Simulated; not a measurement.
# InSe: a Se vacancy, part 2 of 4

What does a Se vacancy do to the electrons of InSe? The defect is relaxed in a supercell and its densities are compared with the perfect crystal's.

DFT PBE, scalar-relativistic, plane waves, PAW.

## 3. Relaxing the defect cell


input.yaml reads:

```yaml
crystal:
  lattice:
    - [8.094659, 0.0, 0.0]
    - [-4.047329, 7.01018, 0.0]
    - [0.0, 0.0, 18.052065]
  atoms:
    - { symbol: In, position: [0.0, 0.0, 0.577394] }
    - { symbol: In, position: [0.0, 0.5, 0.577394] }
    - { symbol: In, position: [0.5, 0.0, 0.577394] }
    - { symbol: In, position: [0.5, 0.5, 0.577394] }
    - { symbol: In, position: [0.0, 0.0, 0.422606] }
    - { symbol: In, position: [0.0, 0.5, 0.422606] }
    - { symbol: In, position: [0.5, 0.0, 0.422606] }
    - { symbol: In, position: [0.5, 0.5, 0.422606] }
    - { symbol: In, position: [0.1639488954, 0.333591641, 0.9229887752], spin: 0.5 }
    - { symbol: In, position: [0.1740487606, 0.8276678426, 0.9225778204], spin: 0.5 }
    - { symbol: In, position: [0.6707266032, 0.3367020654, 0.9228123774], spin: 0.5 }
    - { symbol: In, position: [0.666667, 0.833333, 0.92261] }
    - { symbol: In, position: [0.166667, 0.333333, 0.07739] }
    - { symbol: In, position: [0.166667, 0.833333, 0.07739] }
    - { symbol: In, position: [0.666667, 0.333333, 0.07739] }
    - { symbol: In, position: [0.666667, 0.833333, 0.07739] }
    - { symbol: Se, position: [0.333333, 0.666667, 0.853], spin: 0.5 }
    - { symbol: Se, position: [0.833333, 0.166667, 0.853], spin: 0.5 }
    - { symbol: Se, position: [0.833333, 0.666667, 0.853], spin: 0.5 }
    - { symbol: Se, position: [0.333333, 0.166667, 0.147] }
    - { symbol: Se, position: [0.333333, 0.666667, 0.147] }
    - { symbol: Se, position: [0.833333, 0.166667, 0.147] }
    - { symbol: Se, position: [0.833333, 0.666667, 0.147] }
    - { symbol: Se, position: [0.166667, 0.333333, 0.647016] }
    - { symbol: Se, position: [0.166667, 0.833333, 0.647016] }
    - { symbol: Se, position: [0.666667, 0.333333, 0.647016] }
    - { symbol: Se, position: [0.666667, 0.833333, 0.647016] }
    - { symbol: Se, position: [0.166667, 0.333333, 0.352984] }
    - { symbol: Se, position: [0.166667, 0.833333, 0.352984] }
    - { symbol: Se, position: [0.666667, 0.333333, 0.352984] }
    - { symbol: Se, position: [0.666667, 0.833333, 0.352984] }
magnetization:
  spin_polarized: true
basis:
  ecutwfc: 420
  fft_grid_basis: typed
kpoints:
  mp_grid: { grid: [3, 3, 1] }
hamiltonian:
  xc: pbe
  pseudopotentials: { kind: paw }
scf:
  occupations: { method: gaussian, width: 0.05 }
output:
  forces: true
  stress: false
  eigenvalues: false
  bader: false
  write_density: false
  volumetric_format: npy
  populations: true
relax:
  adjacent_minimum: "off"
  max_steps: 30
  f_tol: 0.05
```

The run is started by

```bash
> dft run input.yaml --threads 4 --pin off --max-ram 10240MiB --backend cpu --events-out ev --progress --plain --runs-dir out
```

Log:

```text
settings of this run that can trade accuracy for cost: output.eigenvalues: false. Do not mix this run's numbers with those of runs without the same settings; the input reference describes each key
Warning: RAYON_NUM_THREADS=4 ignored (pool sized by the plan → 4); use --threads N
Engine: dft, aarch64-unknown-linux-gnu
Pseudopotentials: kind: paw
Pseudopotential: In, paw, valence charge 13, recommended cutoff 420 eV (normal), In.paw
Pseudopotential: Se, paw, valence charge 16, recommended cutoff 420 eV (normal), Se.paw
Functional definition: PBE
  parameter kappa = 0.804
  parameter beta = 0.06672455060314922
  exchange = pbe_x(kappa = kappa, mu = beta*pi^2/3)
  correlation = pbe_c(beta = beta)
Crystal: 31 atoms, lattice volume = 1024.365 Å³
Basis set: ecut = 420 eV, 20083 PW (Γ), exchange–correlation on 120×120×250 points (8 copies of the dense FFT grid, shifted against one another)
Bands: 271, of which v1, the nominal top of the filled ones, is band 224 counted from 1 (223 counted from 0)
Symmetry: 1 space group operations
Space group: P1 (ITA 1), of the structure as read, at distance tolerance 1.0e-4 Å
Magnetic group: BNS 1.1 (UNI 1), of the structure as read, at distance tolerance 1.0e-4 Å
k-points: 5 of 9 (time reversal used)
Non-local potential: In, projectors of the file, l = 0: 2, l = 1: 2, l = 2: 2, l = 3: 2
Non-local potential: Se, projectors of the file, l = 0: 2, l = 1: 2, l = 2: 3, l = 3: 1
PAW form: soft (Blöchl's): semilocal exchange-correlation on the pseudo side does not see the compensation charge
PAW one-centre angular grid: In, 590 points (default); XC on 64 Gauss nodes
PAW one-centre angular grid: Se, 590 points (default); XC on 64 Gauss nodes
Starting moments: Σ|m| = 3 μB on 6 of 31 sites
Initial wavefunctions: pseudopotential atomic-orbital guess
Functional: x = pbe(κ = 0.804, μ = 0.2195149727645171), c = pbe(β = 0.06672455060314922)
SCF iter   1: F=—  HF=-171619.490940 eV  |F-HF|=—  |Δ(HF+E_count)|=         —  Δρ=2.05e-2 (↑1.83e-2 ↓2.05e-2)  dr2=1.99e1  dr2_m=1.49e0  M=0.122 μB ∫|m|=0.240 μB  β_m=0.30  ethr=3.10e-3  ⟨swp⟩=6.0  Hψ=10615  notcnv=0
preconditioner: auto → Kerker (q_TF=auto, 2.377 Å⁻¹)  [metal: Δε(μ)=0.042 eV  Ē_g=14.219 eV  σ=0.050 eV  W_gap=0.45  n_scr=222 (ndim 8)  ℏωp=20.0 eV  f_vac=0.126  D(μ)=4.22/eV (n_scr^D=4)]
spin=Collinear: Kerker preconditioning applied to the charge; magnetization (m = ρ↑ − ρ↓) channel mixes plain (no charge-response kernel on spin).
SCF iter   2: F=—  HF=-171618.380704 eV  |F-HF|=—  |Δ(HF+E_count)|=    1.11e0  Δρ=1.48e-2 (↑1.34e-2 ↓1.48e-2)  dr2=1.36e1  dr2_m=7.35e-1  M=0.104 μB ∫|m|=0.191 μB  β_m=0.30  ethr=3.10e-3  ⟨swp⟩=1.0  Hψ=3120  notcnv=0  defer=8
preconditioner: auto → Resta (q_TF=auto, 2.377 Å⁻¹)  ε∞=3.0  [insulator: Δε(μ)=0.051 eV  Ē_g=14.142 eV  σ=0.050 eV  W_gap=0.53  n_scr=222 (ndim 8)  ℏωp=20.0 eV  f_vac=0.125  D(μ)=3.98/eV (n_scr^D=4)  ε∞_Penn≈3.0]
spin=Collinear: Resta preconditioning applied to the charge; magnetization (m = ρ↑ − ρ↓) channel mixes plain (no charge-response kernel on spin).
SCF iter   3: F=—  HF=-171615.876567 eV  |F-HF|=—  |Δ(HF+E_count)|=    2.50e0  Δρ=7.92e-3 (↑7.92e-3 ↓7.05e-3)  dr2=1.07e0  dr2_m=3.61e-1  M=0.153 μB ∫|m|=0.203 μB  β_m=0.30  ethr=3.03e-3  ⟨swp⟩=3.3  Hψ=4138  notcnv=0  defer=49
SCF iter   4: F=—  HF=-171615.749244 eV  |F-HF|=—  |Δ(HF+E_count)|=   1.27e-1  Δρ=4.59e-3 (↑4.57e-3 ↓4.59e-3)  dr2=1.78e-1  dr2_m=1.79e-1  M=0.136 μB ∫|m|=0.177 μB  β_m=0.30  ethr=2.38e-4  ⟨swp⟩=3.5  Hψ=4294  notcnv=0  defer=419
SCF iter   5: F=—  HF=-171615.770932 eV  |F-HF|=—  |Δ(HF+E_count)|=   2.17e-2  Δρ=3.30e-3 (↑3.06e-3 ↓3.30e-3)  dr2=4.74e-2  dr2_m=8.84e-2  M=0.126 μB ∫|m|=0.154 μB  β_m=0.30  ethr=3.96e-5  ⟨swp⟩=3.2  Hψ=2949  notcnv=0  defer=419
SCF iter   6: F=—  HF=-171615.797221 eV  |F-HF|=—  |Δ(HF+E_count)|=   2.63e-2  Δρ=2.20e-3 (↑2.17e-3 ↓2.20e-3)  dr2=3.99e-3  dr2_m=4.38e-2  M=0.114 μB ∫|m|=0.136 μB  β_m=0.30  ethr=1.06e-5  ⟨swp⟩=2.2  Hψ=4843  notcnv=0  defer=415
SCF iter   7: F=—  HF=-171615.806343 eV  |F-HF|=—  |Δ(HF+E_count)|=   9.12e-3  Δρ=1.54e-3 (↑1.53e-3 ↓1.54e-3)  dr2=1.34e-3  dr2_m=2.17e-2  M=0.103 μB ∫|m|=0.120 μB  β_m=0.30  ethr=8.90e-7  ⟨swp⟩=2.0  Hψ=2876  notcnv=0  defer=415
Mixer restart at iter 7: flushing history
spin-set hold released at iteration 7 (site moments contracting): the magnetisation degrees of freedom join the quasi-Newton model from the next iteration; the mixer history was flushed
SCF iter   8: F=—  HF=-171615.809230 eV  |F-HF|=—  |Δ(HF+E_count)|=   2.89e-3  Δρ=1.09e-3 (↑1.08e-3 ↓1.09e-3)  dr2=7.96e-4  dr2_m=1.08e-2  M=0.094 μB ∫|m|=0.108 μB  β_m=0.65  ethr=2.98e-7  ⟨swp⟩=2.0  Hψ=2702  notcnv=0  defer=415
SCF iter   9: F=—  HF=-171615.813357 eV  |F-HF|=—  |Δ(HF+E_count)|=   4.13e-3  Δρ=4.90e-5 (↑4.43e-5 ↓4.90e-5)  dr2=1.06e-4  dr2_m=1.29e-5  M=0.062 μB ∫|m|=0.068 μB  β_m=0.80  ethr=1.78e-7  ⟨swp⟩=2.3  Hψ=4170  notcnv=0  defer=415
SCF iter  10: F=—  HF=-171615.813580 eV  |F-HF|=—  |Δ(HF+E_count)|=   2.23e-4  Δρ=3.18e-5 (↑3.18e-5 ↓3.09e-5)  dr2=8.91e-5  dr2_m=5.83e-6  M=0.051 μB ∫|m|=0.055 μB  β_m=0.90  ethr=2.37e-8  ⟨swp⟩=2.1  Hψ=2898  notcnv=0  defer=415
SCF iter  11: F=—  HF=-171615.813670 eV  |F-HF|=—  |Δ(HF+E_count)|=   9.06e-5  Δρ=2.69e-5 (↑2.31e-5 ↓2.69e-5)  dr2=1.18e-4  dr2_m=3.45e-6  M=0.042 μB ∫|m|=0.045 μB  β_m=0.83  ethr=1.99e-8  ⟨swp⟩=2.1  Hψ=2839  notcnv=0  defer=415
SCF iter  12: F=—  HF=-171615.813712 eV  |F-HF|=—  |Δ(HF+E_count)|=   4.14e-5  Δρ=1.65e-5 (↑1.44e-5 ↓1.65e-5)  dr2=1.24e-5  dr2_m=1.79e-6  M=0.031 μB ∫|m|=0.033 μB  β_m=0.75  ethr=1.40e-8  ⟨swp⟩=2.0  Hψ=7793  notcnv=0
SCF iter  13: F=—  HF=-171615.813723 eV  |F-HF|=—  |Δ(HF+E_count)|=   1.18e-5  Δρ=1.11e-5 (↑1.11e-5 ↓1.09e-5)  dr2=3.11e-7  dr2_m=1.10e-6  M=0.024 μB ∫|m|=0.026 μB  β_m=0.87  ethr=2.77e-9  ⟨swp⟩=3.0  Hψ=7190  notcnv=0
SCF iter  14: F=—  HF=-171615.813734 eV  |F-HF|=—  |Δ(HF+E_count)|=   1.05e-5  Δρ=7.92e-6 (↑7.71e-6 ↓7.92e-6)  dr2=3.65e-7  dr2_m=5.57e-7  M=0.017 μB ∫|m|=0.019 μB  β_m=0.94  ethr=6.95e-11  ⟨swp⟩=3.0  Hψ=5403  notcnv=0
SCF iter  15: F=-171615.813743 eV  HF=-171615.813743 eV  |F-HF|=2.06e-7  |Δ(HF+E_count)|=   9.24e-6  Δρ=3.27e-6 (↑3.27e-6 ↓2.85e-6)  dr2=2.88e-7  dr2_m=7.60e-8  M=0.006 μB ∫|m|=0.007 μB  ethr=6.95e-11  ⟨swp⟩=3.2  Hψ=5415  notcnv=0
WARN: the starting moments were not kept: the SCF closed with an absolute magnetisation of 6.8e-3 μB, where they sum to 3 μB in size (6 sites). That is at most 0.1 of that sum. Measured as dr2_m measures the in/out step, that magnetisation stands 1.0e-6 eV from none, at or under the dr2_threshold of 6.3e-5 eV: it is no larger than a step whose dr2_m would equal this threshold. The system may hold no moment; this SCF shows only that its start led to no more than that. To try another start: raise the starting moments (crystal.atoms[].spin, magnetization.per_species, magnetization.initial_magnetization, or on a non-collinear deck that types none of these the spinor_matrix: blocks that start its atoms; where the total moment is fixed, keep their sum and leave initial_magnetization as it is; typed ones take the place of any that the run laid by itself, positive ones on a crystal's lanthanoids without a Hubbard term where scf.initial_density.shell_occupations: [] is typed) or, if the notice of its spin-set hold's release reads "site moments contracting" or "site moments show no strong build", lengthen the hold (scf.mixing.spin_hold: { on: { confirm: 4 } }). Each may lead to a state that holds a moment. A second SCF, from the converged charge density, with the starting moments and any scf.initial_density.shell_occupations laid on it anew, would have followed, and was not run: the deck does not ask for one (magnetization.retry_lost_moments is false, the default). To let it run, set magnetization.retry_lost_moments: true and run the deck again, where that key's refused combinations let it; where memory then withholds it, that run's warning says so.
SCF 1 converged in 15 iterations: F = -171615.813743 eV  dr2 = 2.88e-7
relax step   1: F+E_penalty+E_count = -171615.81374339 eV  Δ(F+E_penalty+E_count) = +0.000e0 eV  max|allowed force component| = 6.870e-1 eV/Å  Δτ_max = 0.0000 Å  (15 SCF iters, dr2 threshold 6.25e-5 eV, accepted)
[... 15 lines left out ...]
relax step   2: F+E_penalty+E_count = -171616.11203845 eV  Δ(F+E_penalty+E_count) = -2.983e-1 eV  max|allowed force component| = 3.209e-1 eV/Å  Δτ_max = 0.1950 Å  (7 SCF iters, dr2 threshold 2.95e-5 eV, accepted)
[... 11 lines left out ...]
relax step   3: F+E_penalty+E_count = -171616.14555814 eV  Δ(F+E_penalty+E_count) = -3.352e-2 eV  max|allowed force component| = 1.545e-1 eV/Å  Δτ_max = 0.0742 Å  (7 SCF iters, dr2 threshold 6.44e-6 eV, accepted)
[... 11 lines left out ...]
relax step   4: F+E_penalty+E_count = -171616.16373780 eV  Δ(F+E_penalty+E_count) = -1.818e-2 eV  max|allowed force component| = 1.928e-2 eV/Å  Δτ_max = 0.0686 Å  (7 SCF iters, dr2 threshold 5.21e-6 eV, accepted)
[... 10 lines left out ...]
relax step   5: F+E_penalty+E_count = -171616.16373852 eV  Δ(F+E_penalty+E_count) = -7.180e-7 eV  max|allowed force component| = 1.922e-2 eV/Å  Δτ_max = 0.0000 Å  (5 SCF iters, accepted)
SCF converged after 5 iterations
Magnetization: 0.0000 μB (224.0000 up, 224.0000 down)
Absolute magnetization: 0.0000 μB (∫|ρ↑−ρ↓|, with the PAW one-centre terms)
Spin contamination: 0.0000 ħ² per cell (⟨S²⟩ above its minimum at these occupations)
Per-site moments (μB) at R_I (Å): [(-8.122240707158289e-10, 1.1011537063115004), (-1.875786975261555e-9, 1.102918758170775), (-3.8586428827202433e-10, 1.1011838385181372), (-1.5993891873945388e-9, 1.1011646682738438), (1.5906626014324627e-10, 1.1014966498660876), (-5.151799249750967e-10, 1.101694956929601), (2.1541409593960818e-10, 1.101499411676283), (7.58424620590909e-10, 1.10150204115498), (2.016943932250599e-8, 1.1262981447026188), (-2.2176037531611703e-8, 1.1229073115141317), (1.9747381343971216e-8, 1.1253246377173676), (5.7353552647377195e-9, 1.0985323951768131), (-4.821326279986235e-9, 1.1038417925876285), (-2.4486793696549226e-8, 1.1018526271748266), (-9.785089985628587e-10, 1.1032902364943529), (5.57345813701728e-10, 1.1011982324567235), (-6.741535321403667e-8, 1.0988659190238073), (-5.064538752397556e-8, 1.0985323951768131), (2.2754636289210536e-8, 1.0993158838554864), (-1.4868113720501048e-7, 1.1018526271748266), (2.4876081059032995e-8, 1.10125992783694), (6.376247802406443e-8, 1.1011982324567235), (3.3082070370017734e-8, 1.101465226120225), (-1.1717065363028604e-9, 1.1019718060158155), (-1.627101516353969e-9, 1.101957107150001), (-8.892221034240423e-11, 1.1019821120277775), (-1.513754911328955e-9, 1.1011537063115004), (6.611202218337701e-10, 1.1014966498660876), (1.2248443402788802e-9, 1.101499411676283), (2.991316221818787e-10, 1.1015031501358217), (-9.664703534468575e-11, 1.1016017453874734)]
Free energy (F): -171616.163739 eV
Harris-Foulkes:  -171616.163739 eV  (|F-HF|=3.49e-10)
Internal energy: -171616.163739 eV  (E = F + TS)
E sigma→0 (E₀):  -171616.163739 eV
Fermi energy:    6.069996 eV
--- Per-component energies (eV) ---
  E_band       = -7490.670514
  E_kinetic    = 5645.161262
  E_local      = -65994.454225  (includes V_loc(G=0)·N_el)
  E_nonlocal   = -3061.678642
  E_hartree    = 30267.882894
  E_xc         = -4997.753002
  E_vxc        = -3046.631954  (∫ρ·V_xc dr)
  E_paw        = -95147.638872  (= ΣΔE_a)
  E_vpaw       = -1568.824189  (= ΣTr[D̂ρ^β])
  E_aug_tail   = -0.008627  (compensation charges beyond the density's cutoff)
  E_ewald      = -38327.674526
  E_smearing   = -0.000000  (= −TS)
  E_closure    = -0.000000  (closes the sum)
  Σ components = -171616.163739   (vs F -171616.163739, Δ=0.00e0)
--- Forces (eV/Å), atoms counted from 1 ---
  atom   1  In    -0.00050873    -0.00006342     0.00400131
  atom   2  In     0.00031413    -0.00012660     0.01062584
  atom   3  In     0.00063377    -0.00037913     0.00425137
  atom   4  In    -0.00020162     0.00054118     0.00408414
  atom   5  In     0.00137922     0.00052969    -0.01241497
  atom   6  In    -0.00020973     0.00004859    -0.00188649
  atom   7  In    -0.00124999     0.00082030    -0.01261807
  atom   8  In     0.00028077    -0.00146472    -0.01250842
  atom   9  In     0.01379702    -0.00494977    -0.00720629
  atom  10  In    -0.00319392     0.01415816    -0.00471283
  atom  11  In    -0.01245808    -0.00733623    -0.00497973
  atom  12  In     0.00218636     0.00198512    -0.01921655
  atom  13  In    -0.00725435     0.00274235     0.01320246
  atom  14  In    -0.00012175    -0.00983292     0.01566644
  atom  15  In     0.00854394     0.00445336     0.01145483
  atom  16  In     0.00210514     0.00077723    -0.00160731
  atom  17  Se    -0.00903169    -0.01042830     0.01323822
  atom  18  Se    -0.00243941     0.00816655     0.01451798
  atom  19  Se     0.01035191    -0.00123230     0.01512164
  atom  20  Se    -0.00117334    -0.00041536     0.01575858
  atom  21  Se    -0.00639326    -0.00230087    -0.01467522
  atom  22  Se    -0.00048794     0.00528477    -0.01369474
  atom  23  Se     0.00503666    -0.00091039    -0.01298426
  atom  24  Se    -0.00400506     0.00243296    -0.00294186
  atom  25  Se     0.00025623    -0.00476012    -0.00324409
  atom  26  Se     0.00420094     0.00236490    -0.00355187
  atom  27  Se    -0.00009883     0.00002623     0.00361237
  atom  28  Se     0.00165609    -0.00099497     0.00034258
  atom  29  Se    -0.00012619     0.00189333     0.00016669
  atom  30  Se    -0.00169325    -0.00102963     0.00012037
  atom  31  Se    -0.00009482     0.00000026     0.00206042
  max |Σ_I F_I| component: 1.74e-5 eV/Å
--- Relaxed structure (5 steps of the walk, 5 accepted, 0 SCFs on fresh bases) ---
  F+E_penalty+E_count = -171616.16373852 eV   max|allowed force component| = 1.922e-2 eV/Å
  atoms:
    - { symbol: In, position: [-8.051896221260003e-5, -0.00012898062216576577, 0.581972057823743] }
    - { symbol: In, position: [7.675354154190739e-5, 0.4999576666671472, 0.5831354065812034] }
    - { symbol: In, position: [0.5001874422873032, -0.00012222213922088288, 0.5819814794428965] }
    - { symbol: In, position: [0.500201727547209, 0.5001416293981352, 0.5819742159647278] }
    - { symbol: In, position: [-1.724044604886126e-5, -8.320257345895683e-5, 0.4259013992630113] }
    - { symbol: In, position: [0.00011616927314017644, 0.4999704855548769, 0.42662549662789073] }
    - { symbol: In, position: [0.5001960596741153, -9.151270581518337e-5, 0.4259095627383997] }
    - { symbol: In, position: [0.5001842605401113, 0.5001118638547264, 0.4259051651454368] }
    - { symbol: In, position: [0.18314368406210427, 0.31768043692513515, 0.9150319503356652] }
    - { symbol: In, position: [0.18062731867275228, 0.8602425312234581, 0.91564648097993] }
    - { symbol: In, position: [0.6365975364588179, 0.3180639906251771, 0.9151846566859848] }
    - { symbol: In, position: [0.667240465928421, 0.8336415951764726, 0.9161152007250908] }
    - { symbol: In, position: [0.16999418021590404, 0.3309437673013372, 0.07377142259745208] }
    - { symbol: In, position: [0.1701180825419153, 0.8393196582875001, 0.07442693497242961] }
    - { symbol: In, position: [0.6616109955831797, 0.330594585487249, 0.07394349674423632] }
    - { symbol: In, position: [0.6671646608975359, 0.8336688352806044, 0.07190540414187373] }
    - { symbol: Se, position: [0.3308372729506391, 0.6650458292863677, 0.8474804990597675] }
    - { symbol: Se, position: [0.835761641521292, 0.17012550134619892, 0.8476364966180306] }
    - { symbol: Se, position: [0.8349734827610479, 0.6647879006141671, 0.8474864501003775] }
    - { symbol: Se, position: [0.3339293401891593, 0.1671632540435466, 0.1498371360043927] }
    - { symbol: Se, position: [0.3346510201486842, 0.6671407264298035, 0.14400311402694635] }
    - { symbol: Se, position: [0.8337088151451609, 0.16630747463277726, 0.143899140055] }
    - { symbol: Se, position: [0.8332910047532541, 0.6670562728824799, 0.14390291312688436] }
    - { symbol: Se, position: [0.16747504976998193, 0.332595042934419, 0.6541180093109334] }
    - { symbol: Se, position: [0.1674611361983107, 0.834703742920782, 0.6541241448744934] }
    - { symbol: Se, position: [0.6653465167527833, 0.33258611898559665, 0.654140838851819] }
    - { symbol: Se, position: [0.6667743501096579, 0.8332941922750587, 0.653599463559007] }
    - { symbol: Se, position: [0.16649536223959432, 0.3336089392722127, 0.35456360700439776] }
    - { symbol: Se, position: [0.166502040077183, 0.8327250220102359, 0.35457234437741036] }
    - { symbol: Se, position: [0.6673712655851156, 0.33359889545685145, 0.35456873435156006] }
    - { symbol: Se, position: [0.6667863831823462, 0.8333095081683449, 0.3541857509090096] }
--- Löwdin populations: 31 sites ---
  site symbol       q [e]    m [muB]
     0     In     12.7597    -0.0000
     1     In     12.7557    -0.0000
     2     In     12.7597    -0.0000
     3     In     12.7598    -0.0000
     4     In     12.7559     0.0000
     5     In     12.7552    -0.0000
     6     In     12.7559     0.0000
     7     In     12.7560     0.0000
     8     In     12.8414     0.0000
     9     In     12.8331    -0.0000
    10     In     12.8394     0.0000
    11     In     12.7621     0.0000
    12     In     12.7501    -0.0000
    13     In     12.7477    -0.0000
    14     In     12.7495    -0.0000
    15     In     12.7618    -0.0000
    16     Se     16.1920    -0.0000
    17     Se     16.1935    -0.0000
    18     Se     16.1917     0.0000
    19     Se     16.2027    -0.0000
    20     Se     16.1863     0.0000
    21     Se     16.1868     0.0000
    22     Se     16.1864     0.0000
    23     Se     16.1897     0.0000
    24     Se     16.1899    -0.0000
    25     Se     16.1897     0.0000
    26     Se     16.1801     0.0000
    27     Se     16.1848     0.0000
    28     Se     16.1848     0.0000
    29     Se     16.1848     0.0000
    30     Se     16.1845    -0.0000
  spilling = 0.001851 (of n_electrons = 448.000000)
settings of this run that can trade accuracy for cost: output.eigenvalues: false. Do not mix this run's numbers with those of runs without the same settings; the input reference describes each key
```

It took 15 min on 4 threads of Arm Neoverse N1, shared host; peak memory 5.4 GiB.

```csv
step,energy from step 1 (eV),largest force component (eV/Å)
1,0.000,0.687
2,-0.298,0.321
3,-0.332,0.155
4,-0.350,0.019
5,-0.350,0.019
```

(Continued in part 3 of 4.)
